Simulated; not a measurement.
# Al3Cu: a line through a two-coordinate scan

One line of a two-coordinate grid on Al₃Cu (Pm-3m, No. 221; 4 atoms in the cell): amplitude of mode 4 (113 cm⁻¹) is varied, at amplitude of mode 5 (113 cm⁻¹) = 0.000 Å.

Computed with an electronic-structure code (DFT LDA, scalar-relativistic, plane waves, PAW, unless a step's input says otherwise).

4 further runs of the same task are left out: 4 set aside as unsound or not needed. Runs told in other sessions of the task aren't counted.

### 1 Starting point

The structure is cubic, space group Pm-3m (No. 221). The conventional cell has a = 3.855 Å, b = 3.855 Å, c = 3.855 Å, α = 90.00°, β = 90.00°, γ = 90.00°. Around Al (site symmetry 4/mmm) lie 8 Al at 2.73 Å and 4 Cu at 2.73 Å. Cu (site symmetry m-3m) is surrounded by 12 Al at 2.73 Å.

Coordinates:

```
CELL_PARAMETERS angstrom
3.85488 0.00000 0.00000
0.00000 3.85488 0.00000
0.00000 0.00000 3.85488
ATOMIC_POSITIONS crystal
Al 0.00000 0.50000 0.50000
Al 0.50000 0.00000 0.50000
Al 0.50000 0.50000 0.00000
Cu 0.00000 0.00000 0.00000
```

It goes back to an entry of the Materials Project, which need not be the stable form.

It is the result of an earlier relaxation at this level (volume 14.32 Å³/atom; gap on the mesh: none (metal)).

### 2 The scan

The energy is mapped over two normal modes frozen in (zone-centre modes of the cell shown).

The axes are (1) amplitude of mode 4 (113 cm⁻¹), largest displacement: 11 values from −0.236 Å; (2) amplitude of mode 5 (113 cm⁻¹), largest displacement: 11 values from −0.236 Å.

Nothing else is relaxed (the cell and all other modes fixed). Energies count from the relaxed high-symmetry cell. Points are written as (first, second).

The modes come from a phonon run on the reference cell, made beforehand.

The patterns, per unit of each coordinate (Å):

| atom | x1 | y1 | z1 | x2 | y2 | z2 |
| --- | --- | --- | --- | --- | --- | --- |
| Al1 | 0.944 | 0.000 | 0.000 | 0.000 | 0.706 | 0.000 |
| Al2 | 0.706 | 0.000 | 0.000 | 0.000 | 0.944 | 0.000 |
| Al3 | 0.706 | 0.000 | 0.000 | 0.000 | 0.706 | 0.000 |
| Cu4 | -1.000 | 0.000 | 0.000 | 0.000 | -1.000 | 0.000 |

### 3 The run at (−0.236 Å, 0.000 Å)

input.yaml reads:

```yaml
crystal:
  lattice:
    - [3.8548798307, 0.0, 0.0]
    - [0.0, 3.8548798307, 0.0]
    - [0.0, 0.0, 3.8548798307]
  atoms:
    - { symbol: Al, position: [-0.0577967637, 0.5, 0.5] }
    - { symbol: Al, position: [0.4568054525, 0.0, 0.5] }
    - { symbol: Al, position: [0.4568054525, 0.5, 0.0] }
    - { symbol: Cu, position: [0.0612211043, 0.0, 0.0] }
basis:
  ecutwfc: 520.0
kpoints:
  mp_grid: { grid: [10, 10, 10] }
hamiltonian:
  xc: lda
  pseudopotentials: { kind: paw, paw: { folder: soft_1 } }
scf:
  occupations: { method: gaussian, width: 0.15 }
output:
  forces: true
  stress: true
  eigenvalues: true
```

Run with:

```bash
$ dft run input.yaml --threads 2 --pin off --max-ram 4096MiB --backend cpu --events-out ev --progress --plain --runs-dir out
```

What it wrote (excerpt; [...] marks lines left out):

```text
Warning: <dir> the record states the generating functional pbe (its physics header spells it `PBE`), which answers neither for hamiltonian.xc's functional nor for the lda family's — results may be inconsistent (PPs are generated against a specific XC)
[...]
Warning: RAYON_NUM_THREADS=2 ignored (pool sized by the plan → 2); use --threads N
[...]
Pseudopotentials: kind: paw
Pseudopotential: Al, paw, valence charge 3, recommended cutoff 420 eV (normal), <dir>
Pseudopotential: Cu, paw, valence charge 19, recommended cutoff 420 eV (normal), <dir>
Functional definition: SPW92
[...]
Crystal: 4 atoms, lattice volume = 57.284 Å³
Basis set: ecut = 520 eV, 1551 PW (Γ)
Bands: 18, of which v1, the nominal top of the filled ones, is band 14 counted from 1 (13 counted from 0)
Symmetry: 8 space group operations
Space group: P4mm (ITA 99), of the structure as read, at distance tolerance 3.9e-5 Å
k-points: 126 of 1000 (time reversal used)
[...]
SCF iter   1: F=—  HF=-8099.455379 eV  |F-HF|=—  |Δ(HF+E_count)|=         —  Δρ=4.02e-1  dr2=7.03e1  ethr=3.10e-3  ⟨swp⟩=6.1  Hψ=11945  notcnv=0
[...]
SCF iter  11: F=-8094.305621 eV  HF=-8094.305621 eV  |F-HF|=2.46e-10  |Δ(HF+E_count)|=   4.85e-8  Δρ=6.44e-7  dr2=2.96e-10  ethr=3.57e-10  ⟨swp⟩=4.9  Hψ=8196  notcnv=0
[...]
SCF converged after 11 iterations
Free energy (F): -8094.305621 eV
[...]
E sigma→0 (E₀):  -8094.297548 eV
Entropy (-TS):   -0.016145 eV (-4.036 meV/atom)
Fermi energy:    10.270522 eV
[...]
--- Forces (eV/Å), atoms counted from 1 ---
  atom   1  Al     0.34628074     0.00000000     0.00000000
  atom   2  Al     0.30898793    -0.00000000     0.00000000
  atom   3  Al     0.30898793    -0.00000000     0.00000000
  atom   4  Cu    -0.96427684     0.00000000     0.00000000
[...]
--- Stress (GPa, compression-positive) ---
        4.850789       0.000000       0.000000
        0.000000       2.688822       0.000000
        0.000000       0.000000       2.688822
  P = ⅓ Tr σ = 3.4095 GPa (34.095 kbar)
--- Band table (eV; the first three rows and the last of 126) ---
  k-point 0: bands = ["-102.5404", "-60.3548", "-60.3548", "-60.3423", "-1.1702", "5.5688", "5.6368", "6.2573", "6.2573", "6.3636", "7.8959", "7.8959", "7.9197", "9.7325", "10.6181", "10.8713", "16.8632", "16.8632"]
[...]
```

Run time: 19 s. Hardware: 2 threads of Arm Neoverse N1, shared host; peak memory 0.45 GiB.

On the map this point reads 178 meV.

### 4 Grid point (−0.189 Å, 0.000 Å)

input.yaml reads:

```yaml
crystal:
  lattice:
    - [3.8548798307, 0.0, 0.0]
    - [0.0, 3.8548798307, 0.0]
    - [0.0, 0.0, 3.8548798307]
  atoms:
    - { symbol: Al, position: [-0.046237411, 0.5, 0.5] }
    - { symbol: Al, position: [0.465444362, 0.0, 0.5] }
    - { symbol: Al, position: [0.465444362, 0.5, 0.0] }
    - { symbol: Cu, position: [0.0489768834, 0.0, 0.0] }
basis:
  ecutwfc: 520.0
kpoints:
  mp_grid: { grid: [10, 10, 10] }
hamiltonian:
  xc: lda
  pseudopotentials: { kind: paw, paw: { folder: soft_1 } }
scf:
  occupations: { method: gaussian, width: 0.15 }
output:
  forces: true
  stress: true
  eigenvalues: true
```

Run with:

```bash
$ dft run input.yaml --threads 2 --pin off --max-ram 4096MiB --backend cpu --events-out ev --progress --plain --runs-dir out
```

What it wrote (excerpt; [...] marks lines left out):

```text
Warning: <dir> the record states the generating functional pbe (its physics header spells it `PBE`), which answers neither for hamiltonian.xc's functional nor for the lda family's — results may be inconsistent (PPs are generated against a specific XC)
[...]
Warning: RAYON_NUM_THREADS=2 ignored (pool sized by the plan → 2); use --threads N
[...]
[... 4 set-up lines as earlier in the session ...]
[...]
Crystal: 4 atoms, lattice volume = 57.284 Å³
Basis set: ecut = 520 eV, 1551 PW (Γ)
Bands: 18, of which v1, the nominal top of the filled ones, is band 14 counted from 1 (13 counted from 0)
[... 2 set-up lines as earlier in the session ...]
k-points: 126 of 1000 (time reversal used)
[...]
SCF iter   1: F=—  HF=-8099.561849 eV  |F-HF|=—  |Δ(HF+E_count)|=         —  Δρ=4.08e-1  dr2=7.28e1  ethr=3.10e-3  ⟨swp⟩=6.1  Hψ=11919  notcnv=0
[...]
SCF iter  11: F=-8094.375778 eV  HF=-8094.375778 eV  |F-HF|=3.82e-10  |Δ(HF+E_count)|=   3.96e-8  Δρ=6.51e-7  dr2=3.40e-10  ethr=3.57e-10  ⟨swp⟩=5.1  Hψ=8261  notcnv=0
[...]
SCF converged after 11 iterations
Free energy (F): -8094.375778 eV
[...]
E sigma→0 (E₀):  -8094.368603 eV
Entropy (-TS):   -0.014349 eV (-3.587 meV/atom)
Fermi energy:    10.293439 eV
[...]
--- Forces (eV/Å), atoms counted from 1 ---
  atom   1  Al     0.26019743    -0.00000000     0.00000000
  atom   2  Al     0.22098524    -0.00000000     0.00000000
  atom   3  Al     0.22098524    -0.00000000     0.00000000
  atom   4  Cu    -0.70218399     0.00000000     0.00000000
[...]
--- Stress (GPa, compression-positive) ---
        3.171255       0.000000       0.000000
        0.000000       1.674476       0.000000
        0.000000       0.000000       1.674476
  P = ⅓ Tr σ = 2.1734 GPa (21.734 kbar)
--- Band table (eV; the first three rows and the last of 126) ---
  k-point 0: bands = ["-102.4679", "-60.2801", "-60.2801", "-60.2734", "-1.1618", "5.6599", "5.7012", "6.3642", "6.3642", "6.4400", "7.8834", "7.8834", "7.8959", "9.7151", "10.7053", "10.8782", "16.9378", "16.9378"]
[...]
```

Run time: 19 s. Hardware: 2 threads of Arm Neoverse N1, shared host; peak memory 0.45 GiB.

That is 108 meV from the zero.

### 5 The run at (−0.142 Å, 0.000 Å)

input.yaml reads:

```yaml
crystal:
  lattice:
    - [3.8548798307, 0.0, 0.0]
    - [0.0, 3.8548798307, 0.0]
    - [0.0, 0.0, 3.8548798307]
  atoms:
    - { symbol: Al, position: [-0.0346780582, 0.5, 0.5] }
    - { symbol: Al, position: [0.4740832715, 0.0, 0.5] }
    - { symbol: Al, position: [0.4740832715, 0.5, 0.0] }
    - { symbol: Cu, position: [0.0367326626, 0.0, 0.0] }
basis:
  ecutwfc: 520.0
kpoints:
  mp_grid: { grid: [10, 10, 10] }
hamiltonian:
  xc: lda
  pseudopotentials: { kind: paw, paw: { folder: soft_1 } }
scf:
  occupations: { method: gaussian, width: 0.15 }
output:
  forces: true
  stress: true
  eigenvalues: true
```

Run with:

```bash
$ dft run input.yaml --threads 2 --pin off --max-ram 4096MiB --backend cpu --events-out ev --progress --plain --runs-dir out
```

What it wrote (excerpt; [...] marks lines left out):

```text
Warning: <dir> the record states the generating functional pbe (its physics header spells it `PBE`), which answers neither for hamiltonian.xc's functional nor for the lda family's — results may be inconsistent (PPs are generated against a specific XC)
[...]
Warning: RAYON_NUM_THREADS=2 ignored (pool sized by the plan → 2); use --threads N
[...]
[... 4 set-up lines as earlier in the session ...]
[...]
Crystal: 4 atoms, lattice volume = 57.284 Å³
Basis set: ecut = 520 eV, 1551 PW (Γ)
Bands: 18, of which v1, the nominal top of the filled ones, is band 14 counted from 1 (13 counted from 0)
[... 2 set-up lines as earlier in the session ...]
k-points: 126 of 1000 (time reversal used)
[...]
the search or the solves at the SCF's close seem to have found levels that the self-consistency loop had missed (the run counts 1). By its estimate they hold under 1e-12 electrons; where the run keeps them, the occupations were computed again with them
[...]
SCF converged after 11 iterations
Free energy (F): -8094.425761 eV
[...]
E sigma→0 (E₀):  -8094.419363 eV
Entropy (-TS):   -0.012797 eV (-3.199 meV/atom)
Fermi energy:    10.313125 eV
[...]
--- Forces (eV/Å), atoms counted from 1 ---
  atom   1  Al     0.18496820    -0.00000000     0.00000000
  atom   2  Al     0.14964137     0.00000000     0.00000000
  atom   3  Al     0.14964137    -0.00000000     0.00000000
  atom   4  Cu    -0.48425480     0.00000000     0.00000000
[...]
--- Stress (GPa, compression-positive) ---
        1.807643       0.000000       0.000000
        0.000000       0.931727       0.000000
        0.000000       0.000000       0.931727
  P = ⅓ Tr σ = 1.2237 GPa (12.237 kbar)
--- Band table (eV; the first three rows and the last of 126) ---
  k-point 0: bands = ["-102.4102", "-60.2210", "-60.2210", "-60.2178", "-1.1550", "5.7317", "5.7539", "6.4529", "6.4529", "6.4993", "7.8707", "7.8707", "7.8764", "9.6966", "10.7819", "10.8836", "16.9345", "16.9345"]
[...]
```

Run time: 23 s. Hardware: 2 threads of Arm Neoverse N1, shared host; peak memory 0.46 GiB.

On the map this point reads 58 meV.

(Part 1 of 2 ends here.)
